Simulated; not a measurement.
# Trans-Cr(H2O)2(hfac)2 (C10H6CrF12O6) (quintet): a spread of methods and bases

How do the results and run time of trans-Cr(H2O)2(hfac)2 (C10H6CrF12O6) (quintet) respond when the settings are drawn wide?

Method: the settings change from run to run; program: unnamed code, Gaussian basis.

2 further runs of the same task are left out: 2 that didn't finish.

## (1) The relaxed structure

The structure was relaxed beforehand with PBE-D4/def2-SVP.

35 atoms, charge 0, spin multiplicity 5.

Atoms are counted from 1 here; the program's logs count them from 0.

Bond lengths: Cr1–O2 2.436 Å, Cr1–O5 2.427 Å, Cr1–O8 2.001 Å, Cr1–O20 1.975 Å, Cr1–O22 1.968 Å, Cr1–O34 2.005 Å, O2–H3 0.976 Å, O2–H4 0.979 Å, O5–H6 0.977 Å, O5–H7 0.979 Å, O8–C9 1.278 Å, C9–C10 1.538 Å, C9–C14 1.403 Å, C10–F11 1.347 Å, C10–F12 1.353 Å, C10–F13 1.350 Å, C14–C15 1.412 Å, C14–H21 1.096 Å and more. Angles: O2–Cr1–O5 152.3°, O2–Cr1–O8 78.4°, O2–Cr1–O20 108.8°, O2–Cr1–O22 91.0°, O2–Cr1–O34 81.3°, O5–Cr1–O8 82.4°, O5–Cr1–O20 91.0°, O5–Cr1–O22 108.2°, O5–Cr1–O34 78.8°, O8–Cr1–O20 90.9°, O8–Cr1–O22 169.2°, O8–Cr1–O34 89.5°, O20–Cr1–O22 90.8°, O20–Cr1–O34 169.7°, O22–Cr1–O34 90.8°, Cr1–O2–H3 111.9°, Cr1–O2–H4 93.2°, H3–O2–H4 103.7° and more.

Geometry (Å):

```
Cr   -0.11355    0.10582   -0.02141
O     0.13411   -0.51766    2.32021
H     0.16733    0.26399    2.90447
H     1.07514   -0.76625    2.21057
O     0.42588   -0.12671   -2.37643
H    -0.37802   -0.11357   -2.93090
H     0.64275   -1.07914   -2.30470
O     1.87751    0.03526    0.16942
C     2.67241    1.02579    0.02857
C     4.15460    0.63412    0.14651
F     4.47666   -0.27629   -0.79252
F     4.38159    0.07962    1.35992
F     4.98406    1.69002    0.01069
C     2.32822    2.36931   -0.18048
C     0.98361    2.79624   -0.24388
C     0.74077    4.30959   -0.42497
F    -0.56270    4.60605   -0.41872
F     1.27220    4.72891   -1.59730
F     1.34465    5.00673    0.56740
O    -0.05948    2.07425   -0.16640
H     3.12794    3.11389   -0.27065
O    -2.07301    0.14431    0.16121
C    -2.84342   -0.86500    0.26946
C    -4.32279   -0.48814    0.47020
F    -4.77200    0.20341   -0.59790
F    -4.46212    0.28934    1.56163
F    -5.11243   -1.57343    0.62654
C    -2.48381   -2.22648    0.21140
C    -1.16308   -2.63390   -0.04216
C    -0.84410   -4.13452   -0.15492
F     0.11306   -4.47884    0.72833
F    -0.38212   -4.40868   -1.39746
F    -1.92340   -4.91354    0.06801
O    -0.14593   -1.88708   -0.23456
H    -3.26058   -2.98742    0.34081
```

## (2) r2SCAN0/cc-pVDZ

Options: charge -1, multiplicity 2, atoms shaken by 0.15 Å, density fitting with def2-universal-jkfit.

The input, in.yaml:

```yaml
crystal:
  periodic: [false, false, false]
  atoms:
    - {symbol: Cr, position_ang: [0.116226, 0.031979, -0.159453]}
    - {symbol: O, position_ang: [0.151812, -0.291728, 2.378947]}
    - {symbol: H, position_ang: [0.200688, 0.524614, 2.969089]}
    - {symbol: H, position_ang: [1.122337, -0.584268, 2.038011]}
    - {symbol: O, position_ang: [0.388511, -0.334098, -2.546411]}
    - {symbol: H, position_ang: [-0.255465, -0.112756, -2.985232]}
    - {symbol: H, position_ang: [0.539956, -1.341367, -2.408577]}
    - {symbol: O, position_ang: [1.786015, 0.105569, 0.435085]}
    - {symbol: C, position_ang: [2.879986, 1.011046, 0.205783]}
    - {symbol: C, position_ang: [4.411635, 0.838622, 0.078532]}
    - {symbol: F, position_ang: [4.576507, -0.302934, -0.906462]}
    - {symbol: F, position_ang: [4.614631, 0.093182, 1.357098]}
    - {symbol: F, position_ang: [4.913116, 1.680447, -0.060181]}
    - {symbol: C, position_ang: [2.556070, 2.099047, -0.382391]}
    - {symbol: C, position_ang: [1.048802, 2.792753, -0.116803]}
    - {symbol: C, position_ang: [0.759987, 4.273576, -0.478279]}
    - {symbol: F, position_ang: [-0.697363, 4.562564, -0.287911]}
    - {symbol: F, position_ang: [1.484531, 4.597286, -1.283057]}
    - {symbol: F, position_ang: [1.689978, 4.944384, 0.442818]}
    - {symbol: O, position_ang: [-0.199218, 1.896708, -0.128564]}
    - {symbol: H, position_ang: [2.992575, 3.181227, -0.359084]}
    - {symbol: O, position_ang: [-1.897176, 0.099545, 0.157190]}
    - {symbol: C, position_ang: [-2.763163, -0.883957, 0.636492]}
    - {symbol: C, position_ang: [-4.154284, -0.519989, 0.313148]}
    - {symbol: F, position_ang: [-4.663584, 0.281345, -0.756300]}
    - {symbol: F, position_ang: [-4.222617, 0.565935, 1.521997]}
    - {symbol: F, position_ang: [-5.275652, -1.702991, 0.672098]}
    - {symbol: C, position_ang: [-2.440398, -2.470595, 0.210741]}
    - {symbol: C, position_ang: [-1.065119, -2.612501, -0.148430]}
    - {symbol: C, position_ang: [-0.851092, -4.075233, -0.099857]}
    - {symbol: F, position_ang: [0.073457, -4.654866, 0.745552]}
    - {symbol: F, position_ang: [-0.410471, -4.475737, -1.397106]}
    - {symbol: F, position_ang: [-2.185086, -4.713001, 0.497433]}
    - {symbol: O, position_ang: [-0.118916, -1.901949, -0.129009]}
    - {symbol: H, position_ang: [-3.420172, -3.067220, 0.346764]}
basis:
  gaussian: {orbitals: cc-pVDZ, fitting: {mean_field: def2-universal-jkfit}}
total_charge: -1
magnetization: {spin_polarized: true, initial_magnetization: 1}
hamiltonian: {xc: {name: r2SCAN0}}
scf: {omitted_lower_state_checks: [starts]}
```

The run is started by

```bash
dft run in.yaml --threads 2 --pin off --events-out ev --progress --plain --max-ram 32768MiB --backend cuda --devices 0, --max-vram 18GiB
```

What it wrote:

```text
Functional definition: r2SCAN0
  name "r2SCAN0"
  cite "Bursch, Neugebauer, Ehlert & Grimme, J. Chem. Phys. 156, 134105 (2022) doi:10.1063/5.0086040"
  cite "Furness, Kaplan, Ning, Perdew & Sun, J. Phys. Chem. Lett. 11, 8208 (2020) doi:10.1021/acs.jpclett.0c02405"
  cite "Furness, Kaplan, Ning, Perdew & Sun, J. Phys. Chem. Lett. 11, 9248 (2020) doi:10.1021/acs.jpclett.0c03077"
  parent r2scan
  parameter a = 0.25
  parameter k0 = 0.174
  parameter k1 = 0.065
  parameter a1 = 4.9479
  exchange = (1 - a)*r2scan_x(k0 = k0, k1 = k1, a1 = a1) + a*exact_x
  correlation = r2scan_c
these checks for a lower state are left out or cut short: starts
2508 factors; integrals over basis functions are off by at most 2.2e-1 eV
mean field evaluation 1: about -83695.9313 eV, gradient 8.7e1 eV
mean field evaluation 2: about -83361.9214 eV, gradient 2.7e2 eV
mean field evaluation 4: about -83689.5904 eV, gradient 8.4e1 eV
mean field evaluation 8: about -83727.4070 eV, gradient 9.3e0 eV
mean field evaluation 16: about -83727.9039 eV, gradient 2.5e-5 eV
mean field -83727.90388982 eV, -3076.9437151391 hartree, gradient 1.1e-5 eV, S^2 2.763683; 0 other end points of the search recorded, 0 dependent functions left out
reference -83727.90391915 eV, -3076.9437162171 hartree; 124, 123 occupied and 341, 342 virtual orbitals, 2508 factors
Total energy: -83727.90391915 eV, -3076.9437162171 hartree
Checks for a lower state left out: starts
```

Wall time 31 s (1 × H100 (card shared with other runs) with 2 threads of AMD EPYC 7R13, shared host).

⟨S²⟩ 2.764. The spin excess of 2.01 shows a contaminated determinant.

## (3) rPW86-PBE/cc-pVTZ-DK

This run has atoms shaken by 0.15 Å, density fitting with def2-universal-jkfit.

The input, in.yaml:

```yaml
crystal:
  periodic: [false, false, false]
  atoms:
    - {symbol: Cr, position_ang: [-0.346891, -0.282384, 0.170762]}
    - {symbol: O, position_ang: [0.211729, -0.427333, 2.165122]}
    - {symbol: H, position_ang: [0.490065, 0.300448, 2.803124]}
    - {symbol: H, position_ang: [1.090932, -0.655305, 2.233293]}
    - {symbol: O, position_ang: [0.342601, 0.012596, -2.349474]}
    - {symbol: H, position_ang: [-0.403374, -0.110714, -2.834972]}
    - {symbol: H, position_ang: [0.919563, -1.043138, -2.286443]}
    - {symbol: O, position_ang: [1.907517, -0.057875, 0.369245]}
    - {symbol: C, position_ang: [2.708875, 0.970274, 0.036564]}
    - {symbol: C, position_ang: [4.232875, 0.675410, 0.062865]}
    - {symbol: F, position_ang: [4.259747, -0.268159, -0.757246]}
    - {symbol: F, position_ang: [4.470761, 0.155746, 1.289911]}
    - {symbol: F, position_ang: [5.118907, 1.841955, 0.016320]}
    - {symbol: C, position_ang: [2.356786, 2.271502, -0.293400]}
    - {symbol: C, position_ang: [1.326554, 2.519774, -0.175440]}
    - {symbol: C, position_ang: [1.222014, 4.420865, -0.636005]}
    - {symbol: F, position_ang: [-0.856775, 4.505534, -0.210995]}
    - {symbol: F, position_ang: [1.255863, 5.007556, -1.500605]}
    - {symbol: F, position_ang: [1.261627, 5.181335, 0.679526]}
    - {symbol: O, position_ang: [-0.076621, 1.943499, -0.074301]}
    - {symbol: H, position_ang: [3.147039, 3.007997, -0.393624]}
    - {symbol: O, position_ang: [-2.070372, 0.215748, -0.157544]}
    - {symbol: C, position_ang: [-3.036930, -0.676582, 0.478144]}
    - {symbol: C, position_ang: [-4.078042, -0.223890, 0.422963]}
    - {symbol: F, position_ang: [-4.680471, 0.150388, -0.426379]}
    - {symbol: F, position_ang: [-4.582290, 0.281441, 1.826221]}
    - {symbol: F, position_ang: [-4.995783, -1.494116, 0.491239]}
    - {symbol: C, position_ang: [-2.422699, -2.290291, 0.278850]}
    - {symbol: C, position_ang: [-1.242016, -2.829925, -0.016288]}
    - {symbol: C, position_ang: [-0.886769, -4.183574, -0.148842]}
    - {symbol: F, position_ang: [-0.023500, -4.738514, 0.892207]}
    - {symbol: F, position_ang: [-0.339447, -4.119341, -1.292463]}
    - {symbol: F, position_ang: [-1.696262, -4.770259, 0.126420]}
    - {symbol: O, position_ang: [0.082755, -1.722325, -0.092898]}
    - {symbol: H, position_ang: [-3.341933, -2.721544, 0.425894]}
basis:
  gaussian: {orbitals: cc-pVTZ-DK, fitting: {mean_field: def2-universal-jkfit}}
magnetization: {spin_polarized: true, initial_magnetization: 4}
hamiltonian: {xc: {name: rPW86-PBE}}
output: {forces: true}
```

The command is unchanged.

What it wrote:

```text
Functional definition: rPW86-PBE
  name "rPW86-PBE"
  cite "Murray, Lee & Langreth, J. Chem. Theory Comput. 5, 2754 (2009) doi:10.1021/ct900365q"
  cite "Perdew, Burke & Ernzerhof, Phys. Rev. Lett. 77, 3865 (1996) doi:10.1103/PhysRevLett.77.3865"
  parent pbe
  exchange = rpw86_x
  correlation = pbe_c
2508 factors; integrals over basis functions are off by at most 1.0e0 eV
mean field evaluation 1: about -84048.8980 eV, gradient 1.2e2 eV
mean field evaluation 2: about -83256.0784 eV, gradient 4.1e2 eV
mean field evaluation 4: about -83470.4116 eV, gradient 3.7e2 eV
mean field evaluation 8: about -84091.1982 eV, gradient 2.7e1 eV
mean field evaluation 16: about -84095.5939 eV, gradient 1.5e-2 eV
mean field evaluation 32: about -84087.4749 eV, gradient 3.6e1 eV
mean field evaluation 64: about -84095.5320 eV, gradient 3.9e0 eV
mean field evaluation 96: about -84090.3153 eV, gradient 1.9e1 eV
mean field evaluation 128: about -84095.5684 eV, gradient 4.1e-1 eV
mean field evaluation 160: about -84095.5836 eV, gradient 4.2e-2 eV
mean field -84095.59397167 eV, -3090.4560764180 hartree, gradient 2.9e-6 eV, S^2 6.030903; 10 other end points of the search recorded, 0 dependent functions left out
the calculation of the forces begins
reference -84095.59418241 eV, -3090.4560841626 hartree; 125, 121 occupied and 867, 871 virtual orbitals, 2508 factors
Total energy: -84095.59418241 eV, -3090.4560841626 hartree
Relativity: scalar
Atom 0 at    -0.346891    -0.282384     0.170762 Å, force     0.639627    12.492088     1.790636 eV/Å
Atom 1 at     0.211729    -0.427333     2.165122 Å, force    -2.452321     2.339115     2.560220 eV/Å
Atom 2 at     0.490065     0.300448     2.803124 Å, force    -2.229502     0.492929    -0.563750 eV/Å
Atom 3 at     1.090932    -0.655305     2.233293 Å, force     3.931046    -2.803332    -1.297826 eV/Å
Atom 4 at     0.342601     0.012596    -2.349474 Å, force     6.427742    -3.492187     3.344039 eV/Å
Atom 5 at    -0.403374    -0.110714    -2.834972 Å, force    -3.742859    -1.030580    -2.609254 eV/Å
Atom 6 at     0.919563    -1.043138    -2.286443 Å, force    -2.805439     4.394088    -0.532763 eV/Å
Atom 7 at     1.907517    -0.057875     0.369245 Å, force     2.983606     3.242845    -1.328369 eV/Å
Atom 8 at     2.708875     0.970274     0.036564 Å, force    -0.544294    -3.244149     1.474945 eV/Å
Atom 9 at     4.232875     0.675410     0.062865 Å, force    -2.457831     2.986405     4.376462 eV/Å
Atom 10 at     4.259747    -0.268159    -0.757246 Å, force     3.021862    -3.080657    -4.280334 eV/Å
Atom 11 at     4.470761     0.155746     1.289911 Å, force     0.990362    -0.227996     0.956401 eV/Å
Atom 12 at     5.118907     1.841955     0.016320 Å, force    -1.219694    -2.192924    -1.122275 eV/Å
Atom 13 at     2.356786     2.271502    -0.293400 Å, force    30.972019    -7.784714    -2.451356 eV/Å
Atom 14 at     1.326554     2.519774    -0.175440 Å, force   -39.377823     9.424608     1.563478 eV/Å
Atom 15 at     1.222014     4.420865    -0.636005 Å, force    -6.126810   -14.174207    24.850953 eV/Å
Atom 16 at    -0.856775     4.505534    -0.210995 Å, force     1.708321    -0.158719    -1.025479 eV/Å
Atom 17 at     1.255863     5.007556    -1.500605 Å, force     1.547882    13.935279   -20.511574 eV/Å
Atom 18 at     1.261627     5.181335     0.679526 Å, force     1.452249    -0.811538    -2.353045 eV/Å
Atom 19 at    -0.076621     1.943499    -0.074301 Å, force     6.705788     1.750510     0.128493 eV/Å
Atom 20 at     3.147039     3.007997    -0.393624 Å, force     0.427006    -0.470348    -0.210742 eV/Å
Atom 21 at    -2.070372     0.215748    -0.157544 Å, force    -1.988633    -1.072487     0.675581 eV/Å
Atom 22 at    -3.036930    -0.676582     0.478144 Å, force    28.647297    -9.935385    -1.429882 eV/Å
Atom 23 at    -4.078042    -0.223890     0.422963 Å, force   -17.385389    -0.919945    12.878262 eV/Å
Atom 24 at    -4.680471     0.150388    -0.426379 Å, force    -7.989678    11.076431   -14.040722 eV/Å
Atom 25 at    -4.582290     0.281441     1.826221 Å, force     0.711860     0.799528    -1.288033 eV/Å
Atom 26 at    -4.995783    -1.494116     0.491239 Å, force    -0.361696    -2.991069     1.675803 eV/Å
Atom 27 at    -2.422699    -2.290291     0.278850 Å, force    -0.439975     3.631839     0.632467 eV/Å
Atom 28 at    -1.242016    -2.829925    -0.016288 Å, force     0.002645     7.260671     2.828037 eV/Å
Atom 29 at    -0.886769    -4.183574    -0.148842 Å, force    21.374112    16.589531    -0.928575 eV/Å
Atom 30 at    -0.023500    -4.738514     0.892207 Å, force     4.180179     1.116215     0.250901 eV/Å
Atom 31 at    -0.339447    -4.119341    -1.292463 Å, force     3.119628    -2.934523    -5.639982 eV/Å
Atom 32 at    -1.696262    -4.770259     0.126420 Å, force   -28.164924   -20.526366     4.182937 eV/Å
Atom 33 at     0.082755    -1.722325    -0.092898 Å, force     0.175709   -11.461254    -2.744620 eV/Å
Atom 34 at    -3.341933    -2.721544     0.425894 Å, force    -1.732071    -2.219702     0.188967 eV/Å
Dipole moment:     1.550839    -1.074393    -0.819605 e Å
```

Wall time 3.1 min (1 × H100 (card shared with other runs) with 2 threads of AMD EPYC 7R13, shared host); peak host memory 3.6 GiB.

Largest force 40.520 eV/Å, dipole 9.88 D, ⟨S²⟩ 6.031.

## (4) LC-wPBE/def2-TZVP

Options: multiplicity 7, density fitting with def2-universal-jkfit.

The input, in.yaml:

```yaml
crystal:
  periodic: [false, false, false]
  atoms:
    - {symbol: Cr, position_ang: [-0.113553, 0.105821, -0.021409]}
    - {symbol: O, position_ang: [0.134109, -0.517656, 2.320210]}
    - {symbol: H, position_ang: [0.167327, 0.263994, 2.904471]}
    - {symbol: H, position_ang: [1.075136, -0.766252, 2.210571]}
    - {symbol: O, position_ang: [0.425882, -0.126712, -2.376430]}
    - {symbol: H, position_ang: [-0.378024, -0.113567, -2.930895]}
    - {symbol: H, position_ang: [0.642747, -1.079140, -2.304704]}
    - {symbol: O, position_ang: [1.877506, 0.035263, 0.169420]}
    - {symbol: C, position_ang: [2.672412, 1.025789, 0.028572]}
    - {symbol: C, position_ang: [4.154596, 0.634119, 0.146507]}
    - {symbol: F, position_ang: [4.476661, -0.276291, -0.792524]}
    - {symbol: F, position_ang: [4.381590, 0.079618, 1.359921]}
    - {symbol: F, position_ang: [4.984062, 1.690024, 0.010686]}
    - {symbol: C, position_ang: [2.328215, 2.369313, -0.180482]}
    - {symbol: C, position_ang: [0.983612, 2.796236, -0.243875]}
    - {symbol: C, position_ang: [0.740774, 4.309595, -0.424966]}
    - {symbol: F, position_ang: [-0.562698, 4.606054, -0.418715]}
    - {symbol: F, position_ang: [1.272200, 4.728907, -1.597302]}
    - {symbol: F, position_ang: [1.344648, 5.006730, 0.567402]}
    - {symbol: O, position_ang: [-0.059480, 2.074254, -0.166402]}
    - {symbol: H, position_ang: [3.127943, 3.113888, -0.270647]}
    - {symbol: O, position_ang: [-2.073005, 0.144310, 0.161215]}
    - {symbol: C, position_ang: [-2.843416, -0.864997, 0.269456]}
    - {symbol: C, position_ang: [-4.322793, -0.488137, 0.470198]}
    - {symbol: F, position_ang: [-4.771996, 0.203410, -0.597897]}
    - {symbol: F, position_ang: [-4.462116, 0.289336, 1.561632]}
    - {symbol: F, position_ang: [-5.112433, -1.573429, 0.626537]}
    - {symbol: C, position_ang: [-2.483813, -2.226483, 0.211398]}
    - {symbol: C, position_ang: [-1.163075, -2.633903, -0.042160]}
    - {symbol: C, position_ang: [-0.844098, -4.134516, -0.154919]}
    - {symbol: F, position_ang: [0.113063, -4.478841, 0.728335]}
    - {symbol: F, position_ang: [-0.382123, -4.408682, -1.397461]}
    - {symbol: F, position_ang: [-1.923396, -4.913540, 0.068010]}
    - {symbol: O, position_ang: [-0.145930, -1.887075, -0.234565]}
    - {symbol: H, position_ang: [-3.260576, -2.987420, 0.340815]}
basis:
  gaussian: {orbitals: def2-TZVP, fitting: {mean_field: def2-universal-jkfit}}
magnetization: {spin_polarized: true, initial_magnetization: 6}
hamiltonian: {xc: {name: LC-wPBE}}
scf: {omitted_lower_state_checks: [starts]}
output: {forces: true}
```

Launched as before.

What it wrote:

```text
Functional definition: LC-wPBE
  name "LC-wPBE"
  cite "Vydrov & Scuseria, J. Chem. Phys. 125, 234109 (2006) doi:10.1063/1.2409292"
  cite "Heyd & Scuseria, J. Chem. Phys. 120, 7274 (2004) doi:10.1063/1.1668634"
  cite "Ernzerhof & Perdew, J. Chem. Phys. 109, 3313 (1998) doi:10.1063/1.476928"
  cite "Perdew, Burke & Ernzerhof, Phys. Rev. Lett. 77, 3865 (1996) doi:10.1103/PhysRevLett.77.3865"
  parent pbe
  parameter omega = 0.4/bohr
  exchange = pbe_x_sr(omega) + exact_x_lr(omega)
  correlation = pbe_c
these checks for a lower state are left out or cut short: starts
2508 factors; integrals over basis functions are off by at most 1.6e0 eV
2508 factors; integrals over basis functions are off by at most 9.6e-7 eV
mean field evaluation 1: about -83733.7256 eV, gradient 9.1e1 eV
mean field evaluation 2: about -83725.0689 eV, gradient 1.1e2 eV
mean field evaluation 4: about -83760.8731 eV, gradient 7.2e0 eV
mean field evaluation 8: about -83761.8838 eV, gradient 6.8e-1 eV
mean field evaluation 16: about -83761.9128 eV, gradient 2.4e-2 eV
mean field evaluation 32: about -83761.9128 eV, gradient 5.2e-5 eV
mean field -83761.91281003 eV, -3078.1935199050 hartree, gradient 5.2e-5 eV, S^2 12.017130; 0 other end points of the search recorded, 0 dependent functions left out
the calculation of the forces begins
reference -83761.91281004 eV, -3078.1935199054 hartree; 126, 120 occupied and 823, 829 virtual orbitals, 2508 factors
Total energy: -83761.91281004 eV, -3078.1935199054 hartree
Atom 0 at    -0.113553     0.105821    -0.021409 Å, force    -0.370460    -0.462653    -0.068896 eV/Å
Atom 1 at     0.134109    -0.517656     2.320210 Å, force     0.916839     0.543686     0.591586 eV/Å
Atom 2 at     0.167327     0.263994     2.904471 Å, force    -0.184450    -0.583723    -0.326784 eV/Å
Atom 3 at     1.075136    -0.766252     2.210571 Å, force    -0.679971     0.000560     0.079788 eV/Å
Atom 4 at     0.425882    -0.126712    -2.376430 Å, force    -0.547844    -0.848592    -0.624408 eV/Å
Atom 5 at    -0.378024    -0.113567    -2.930895 Å, force     0.596225     0.150712     0.327518 eV/Å
Atom 6 at     0.642747    -1.079140    -2.304704 Å, force     0.006708     0.692868    -0.045145 eV/Å
Atom 7 at     1.877506     0.035263     0.169420 Å, force     0.441626     0.519985    -0.065309 eV/Å
Atom 8 at     2.672412     1.025789     0.028572 Å, force     1.989982    -1.338460     0.216668 eV/Å
Atom 9 at     4.154596     0.634119     0.146507 Å, force    -0.691603     0.065395    -0.037883 eV/Å
Atom 10 at     4.476661    -0.276291    -0.792524 Å, force     0.073906     0.357362     0.506511 eV/Å
Atom 11 at     4.381590     0.079618     1.359921 Å, force     0.138844     0.166677    -0.573006 eV/Å
Atom 12 at     4.984062     1.690024     0.010686 Å, force    -0.263314    -0.436088     0.061789 eV/Å
Atom 13 at     2.328215     2.369313    -0.180482 Å, force    -0.406668     0.392875    -0.019176 eV/Å
Atom 14 at     0.983612     2.796236    -0.243875 Å, force    -0.843812     1.718165    -0.186846 eV/Å
Atom 15 at     0.740774     4.309595    -0.424966 Å, force    -0.045327    -0.676981     0.013687 eV/Å
Atom 16 at    -0.562698     4.606054    -0.418715 Å, force     0.773058    -0.061471    -0.013772 eV/Å
Atom 17 at     1.272200     4.728907    -1.597302 Å, force    -0.166967     0.127769     0.450437 eV/Å
Atom 18 at     1.344648     5.006730     0.567402 Å, force    -0.192164    -0.045392    -0.449858 eV/Å
Atom 19 at    -0.059480     2.074254    -0.166402 Å, force     0.410141     0.465504     0.128496 eV/Å
Atom 20 at     3.127943     3.113888    -0.270647 Å, force    -0.355412    -0.307907     0.012710 eV/Å
Atom 21 at    -2.073005     0.144310     0.161215 Å, force    -1.622089    -1.502441     0.075695 eV/Å
Atom 22 at    -2.843416    -0.864997     0.269456 Å, force     1.276812     0.601715    -0.165542 eV/Å
Atom 23 at    -4.322793    -0.488137     0.470198 Å, force    -0.436590     0.160418     0.088104 eV/Å
Atom 24 at    -4.771996     0.203410    -0.597897 Å, force     0.236425    -0.432968     0.622013 eV/Å
Atom 25 at    -4.462116     0.289336     1.561632 Å, force     0.047415    -0.475295    -0.631748 eV/Å
Atom 26 at    -5.112433    -1.573429     0.626537 Å, force     0.417156     0.684881    -0.091555 eV/Å
Atom 27 at    -2.483813    -2.226483     0.211398 Å, force     0.082953     0.004246    -0.041937 eV/Å
Atom 28 at    -1.163075    -2.633903    -0.042160 Å, force     0.481048     1.211873    -0.131576 eV/Å
Atom 29 at    -0.844098    -4.134516    -0.154919 Å, force     0.142348    -0.458190    -0.057960 eV/Å
Atom 30 at     0.113063    -4.478841     0.728335 Å, force    -0.605513     0.169846    -0.519954 eV/Å
Atom 31 at    -0.382123    -4.408682    -1.397461 Å, force    -0.300064     0.125345     0.733638 eV/Å
Atom 32 at    -1.923396    -4.913540     0.068010 Å, force     0.690695     0.416540    -0.141365 eV/Å
Atom 33 at    -0.145930    -1.887075    -0.234565 Å, force    -1.461115    -1.382991     0.354590 eV/Å
Atom 34 at    -3.260576    -2.987420     0.340815 Å, force     0.451181     0.436730    -0.070507 eV/Å
Dipole moment:     0.167936    -0.029290    -0.015610 e Å
Checks for a lower state left out: starts
```

It took 35 s on 1 × H100 (card shared with other runs) with 2 threads of AMD EPYC 7R13, shared host; peak host memory 2 GiB.

Largest force 2.408 eV/Å, dipole 0.82 D, ⟨S²⟩ 12.017.

(Part 1 of 2 ends here.)
